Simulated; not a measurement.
**AlGaGeH (quartet): trial inputs and their diagnosis**

2 inputs are run for AlGaGeH (quartet) as typed; the log has to tell whether the result can be used and what must change.

Program: an electronic-structure code, Gaussian basis. Level of theory: the settings change from run to run. These are calculated values, not measurements.

22 further runs of the same task are left out: 10 that didn't finish, 12 set aside as unsound or not needed. Runs told in other sessions of the task aren't counted.

**1. The geometry**

The geometry is a PBE0/def2-TZVP stationary point (not a proven minimum). No spin-orbit coupling is included. The filled d shell of Ge, Ga may be among the frozen orbitals whatever the setting's name suggests.

4 atoms, charge 0, spin multiplicity 4.

Atoms are counted from 1 here; the program's logs count them from 0.

Bond lengths: Al1–Ge2 2.571 Å, Al1–Ga3 2.638 Å, Ge2–Ga3 2.495 Å, Ga3–H4 1.577 Å. Angles: Ge2–Al1–Ga3 57.2°, Al1–Ge2–Ga3 62.7°, Al1–Ga3–Ge2 60.0°, Al1–Ga3–H4 158.9°, Ge2–Ga3–H4 141.1°.

**2. Attempt 1**

The input, in.yaml:

```yaml
crystal:
  periodic: [false, false, false]
  atoms:
    - {symbol: Al, position_ang: [0.000000, -1.914310, 0.244472]}
    - {symbol: Ge, position_ang: [0.000000, 0.476795, 1.188153]}
    - {symbol: Ga, position_ang: [0.000000, 0.228290, -1.294670]}
    - {symbol: H, position_ang: [0.000000, 1.090955, -2.614622]}
basis:
  gaussian: {orbitals: STO-3G}
magnetization: {spin_polarized: false, initial_magnetization: 3}
correlation: {active_space: {window: {electrons: 5, orbitals: 5}, places: [1, 2]}}
```

Run with:

```bash
$ dft run in.yaml --threads 1 --pin off --events-out ev --progress --plain --max-ram 2393MiB
```

Log:

```text
Error: invalid value for `correlation.active_space`: name one of window, places and ras
```

Wall time 0.03 s (1 thread of Intel Xeon at 2.60GHz, shared host).

**Diagnosis.** The run was refused. The active space is defined twice. Fix: keep one definition.

**3. Attempt 2**

The input, in.yaml:

```yaml
crystal:
  periodic: [false, false, false]
  atoms:
    - {symbol: Al, position_ang: [0.000000, -1.914310, 0.244472]}
    - {symbol: Ge, position_ang: [0.000000, 0.476795, 1.188153]}
    - {symbol: Ga, position_ang: [0.000000, 0.228290, -1.294670]}
    - {symbol: H, position_ang: [0.000000, 1.090955, -2.614622]}
basis:
  gaussian: {orbitals: def2-SVP}
magnetization: {spin_polarized: false, initial_magnetization: 3}
correlation: {method: fic_mrcisd_q, electrons: outside_noble_gas, active_space: {window: {electrons: 5, orbitals: 5}, states: [{multiplicity: 4, irrep: 12, weights: [1]}]}}
```

Launched as before.

Log:

```text
Functional definition: HF
  name "HF"
  cite "Fock, Z. Phys. 61, 126 (1930) doi:10.1007/BF01340294"
  parent pbe
  exchange = exact_x
  correlation = 0
the irreps are read with x along [0.000, 1.000, 0.000], y along [0.000, 0.000, 1.000] and z along [1.000, 0.000, 0.000] of the geometry given
1409 factors; integrals over basis functions are off by at most 1.9e-7 eV
mean field evaluation 1: about -115388.4867 eV, gradient 7.9e0 eV
mean field evaluation 2: about -115388.5007 eV, gradient 7.9e0 eV
mean field evaluation 4: about -115389.0726 eV, gradient 1.8e0 eV
mean field evaluation 8: about -115389.0952 eV, gradient 2.2e-1 eV
mean field evaluation 16: about -115388.0447 eV, gradient 5.4e0 eV
mean field evaluation 32: about -115388.9918 eV, gradient 1.2e0 eV
mean field -115389.09603794 eV, -4240.4710658557 hartree, gradient 4.2e-6 eV, S^2 3.750000; 6 other end points of the search recorded, 0 dependent functions left out
reference -115389.09603794 eV, -4240.4710658557 hartree; 40, 37 occupied and 47, 50 virtual orbitals, 1409 factors
Error: the irrep 12 is not accepted for these orbitals, which take A', A'', or 1 to 2
```

It took 6.5 s on 1 thread of Intel Xeon at 2.60GHz, shared host.

What is wrong: The run stopped with an error. The symmetry label isn't among those of the (sub)group in which the program labels its orbitals. Cure: name an irrep that the log lists.

**4. Summary**

| attempt | level | ended | cause | time |
| --- | --- | --- | --- | --- |
| 1 | CASSCF(5,5)/STO-3G | refused | the active space is defined twice | 0.03 s |
| 2 | MRCISD+Q(5,5)/def2-SVP | stopped by an error | the symmetry label isn't among those of the (sub)group in which the program labels its orbitals | 6.5 s |

1 refused, 1 stopped by an error.
